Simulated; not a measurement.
**C3O: a trial structure relaxed**

The task: take a trial cell of C3O to zero force and stress.

Program: an electronic-structure code. Level of theory: DFT PBE+D3(BJ), scalar-relativistic, plane waves, PAW. These are calculated values, not measurements.

## Step 1: The starting structure

The structure is cubic, space group Pm-3n (No. 223). The conventional cell has a = 4.742 Å, b = 4.742 Å, c = 4.742 Å, α = 90.00°, β = 90.00°, γ = 90.00°. Around C (site symmetry -4m2) lie 2 C at 2.37 Å and 4 O at 2.65 Å. Around O (site symmetry m-3) lie 12 C at 2.65 Å.

Coordinates:

```
CELL_PARAMETERS angstrom
4.74205 0.00000 0.00000
0.00000 4.74205 0.00000
0.00000 0.00000 4.74205
ATOMIC_POSITIONS crystal
C 0.00000 0.50000 0.75000
C 0.50000 0.25000 0.00000
C 0.75000 0.00000 0.50000
C 0.00000 0.50000 0.25000
C 0.50000 0.75000 0.00000
C 0.25000 0.00000 0.50000
O 0.50000 0.50000 0.50000
O 0.00000 0.00000 0.00000
```

A structure generator made this guess: species swapped into a database cell of Ti3Pd (Pm-3n, No. 223), with C on the Ti sites and O on the Pd sites. The dimensions are guesses.

## Step 2: The guess as it stands, on a coarse mesh

The input, input.yaml:

```yaml
crystal:
  lattice:
    - [4.74204916, 0.0, 0.0]
    - [0.0, 4.74204916, 0.0]
    - [0.0, 0.0, 4.74204916]
  atoms:
    - { symbol: C, position: [0.0, 0.5, 0.75] }
    - { symbol: C, position: [0.5, 0.25, 0.0] }
    - { symbol: C, position: [0.75, 0.0, 0.5] }
    - { symbol: C, position: [0.0, 0.5, 0.25] }
    - { symbol: C, position: [0.5, 0.75, 0.0] }
    - { symbol: C, position: [0.25, 0.0, 0.5] }
    - { symbol: O, position: [0.5, 0.5, 0.5] }
    - { symbol: O, position: [0.0, 0.0, 0.0] }
basis:
  ecutwfc: 420
kpoints:
  mp_grid: { grid: [4, 4, 4] }
hamiltonian:
  xc: pbe
  dispersion: d3bj
scf:
  occupations: { method: gaussian, width: 0.1 }
  lower_state_search: "off"
output:
  forces: true
  stress: true
  eigenvalues: true
```

On the command line:

```bash
dft run input.yaml --threads 1 --pin off --max-ram 2560MiB --backend cpu --events-out ev --progress --plain --runs-dir out
```

What it wrote (excerpt; [...] marks lines left out):

```text
[...]
SCF converged after 6 iterations
Free energy (F): -2599.592491 eV
[...]
E sigma→0 (E₀):  -2599.572534 eV
Entropy (-TS):   -0.039914 eV (-4.989 meV/atom)
Fermi energy:    2.309107 eV
[...]
--- Forces (eV/Å), atoms counted from 1 ---
  atom   1  C      0.00000000    -0.00000000    -0.00000000
  atom   2  C      0.00000000     0.00000000    -0.00000000
  atom   3  C     -0.00000000    -0.00000000    -0.00000000
  atom   4  C      0.00000000    -0.00000000    -0.00000000
  atom   5  C     -0.00000000     0.00000000     0.00000000
  atom   6  C     -0.00000000     0.00000000     0.00000000
  atom   7  O      0.00000000    -0.00000000     0.00000000
  atom   8  O      0.00000000    -0.00000000     0.00000000
[...]
--- Stress (GPa, compression-positive) ---
      -28.649186       0.000000       0.000000
       -0.000000     -28.649186       0.000000
        0.000000       0.000000     -28.649186
  P = ⅓ Tr σ = -28.6492 GPa (-286.492 kbar)
--- Band table (eV; the first three rows and the last of 10) ---
  k-point 0: bands = ["-14.3858", "-14.0535", "-8.7175", "-6.8717", "-6.8717", "-4.9012", "-4.9012", "-4.9012", "-0.8989", "-0.8989", "-0.8989", "-0.6161", "-0.6161", "0.1790", "0.1790", "0.1790", "0.5958", "2.5784", "2.5784", "2.5784", "2.6612", "2.6612", "2.6612", "4.0928", "4.0928", "4.0928"]
[...]
```

Run time: 1.3 s. Hardware: 1 thread of Arm Neoverse V2, shared host; peak memory 0.31 GiB.

The probe gives pressure -28.6 GPa, largest force 0.00 eV/Å, gap on this mesh none (metal). A cheap, loose relaxation comes first.

## Step 3: Spin check on a coarse mesh

The input, input.yaml:

```yaml
crystal:
  lattice:
    - [4.74204916, 0.0, 0.0]
    - [0.0, 4.74204916, 0.0]
    - [0.0, 0.0, 4.74204916]
  atoms:
    - { symbol: C, position: [0.0, 0.5, 0.75], spin: 1.0 }
    - { symbol: C, position: [0.5, 0.25, 0.0], spin: 1.0 }
    - { symbol: C, position: [0.75, 0.0, 0.5], spin: 1.0 }
    - { symbol: C, position: [0.0, 0.5, 0.25], spin: 1.0 }
    - { symbol: C, position: [0.5, 0.75, 0.0], spin: 1.0 }
    - { symbol: C, position: [0.25, 0.0, 0.5], spin: 1.0 }
    - { symbol: O, position: [0.5, 0.5, 0.5], spin: 1.0 }
    - { symbol: O, position: [0.0, 0.0, 0.0], spin: 1.0 }
basis:
  ecutwfc: 420
kpoints:
  mp_grid: { grid: [4, 4, 4] }
hamiltonian:
  xc: pbe
  dispersion: d3bj
scf:
  occupations: { method: gaussian, width: 0.1 }
  lower_state_search: "off"
output:
  forces: true
  stress: true
  eigenvalues: true
  populations: true
magnetization:
  spin_polarized: true
```

On the command line:

```bash
dft run input.yaml --threads 1 --pin off --max-ram 2560MiB --backend cpu --events-out ev --progress --plain --runs-dir out
```

What it wrote (excerpt; [...] marks lines left out):

```text
[...]
SCF converged after 17 iterations
Magnetization: 0.8353 μB (18.4176 up, 17.5824 down)
Absolute magnetization: 0.8743 μB (∫|ρ↑−ρ↓|, with the PAW one-centre terms)
Spin contamination: 0.0386 ħ² per cell (⟨S²⟩ above its minimum at these occupations)
[...]
Free energy (F): -2599.599036 eV
[...]
E sigma→0 (E₀):  -2599.585185 eV
Entropy (-TS):   -0.027702 eV (-3.463 meV/atom)
Fermi energy:    2.287593 eV
[...]
  P = ⅓ Tr σ = -28.3549 GPa (-283.549 kbar)
--- Band table (eV; the first three rows and the last of 20) ---
[...]
--- Löwdin populations: 8 sites ---
  site symbol       q [e]    m [muB]
     0      C      3.8844     0.0146
     1      C      3.8844     0.0146
     2      C      3.8844     0.0146
     3      C      3.8844     0.0146
     4      C      3.8844     0.0146
     5      C      3.8844     0.0146
     6      O      6.3054     0.3736
     7      O      6.3054     0.3736
  spilling = 0.002293 (of n_electrons = 36.000000)
```

It took 5.6 s on 1 thread of Arm Neoverse V2, shared host; peak memory 0.35 GiB.

Per atom:

| atom | moment in the atom's sphere (μB) | Löwdin electrons |
| --- | --- | --- |
| C1 | 0.02 | 3.88 |
| C2 | 0.02 | 3.88 |
| C3 | 0.02 | 3.88 |
| C4 | 0.02 | 3.88 |
| C5 | 0.02 | 3.88 |
| C6 | 0.02 | 3.88 |
| O7 | 0.36 | 6.31 |
| O8 | 0.36 | 6.31 |

The same cell is solved with trial moments on C and O. The largest site moment that stays is 0.36 μB and the cell's total 0.84 μB. 

[end of part 1 of 3]
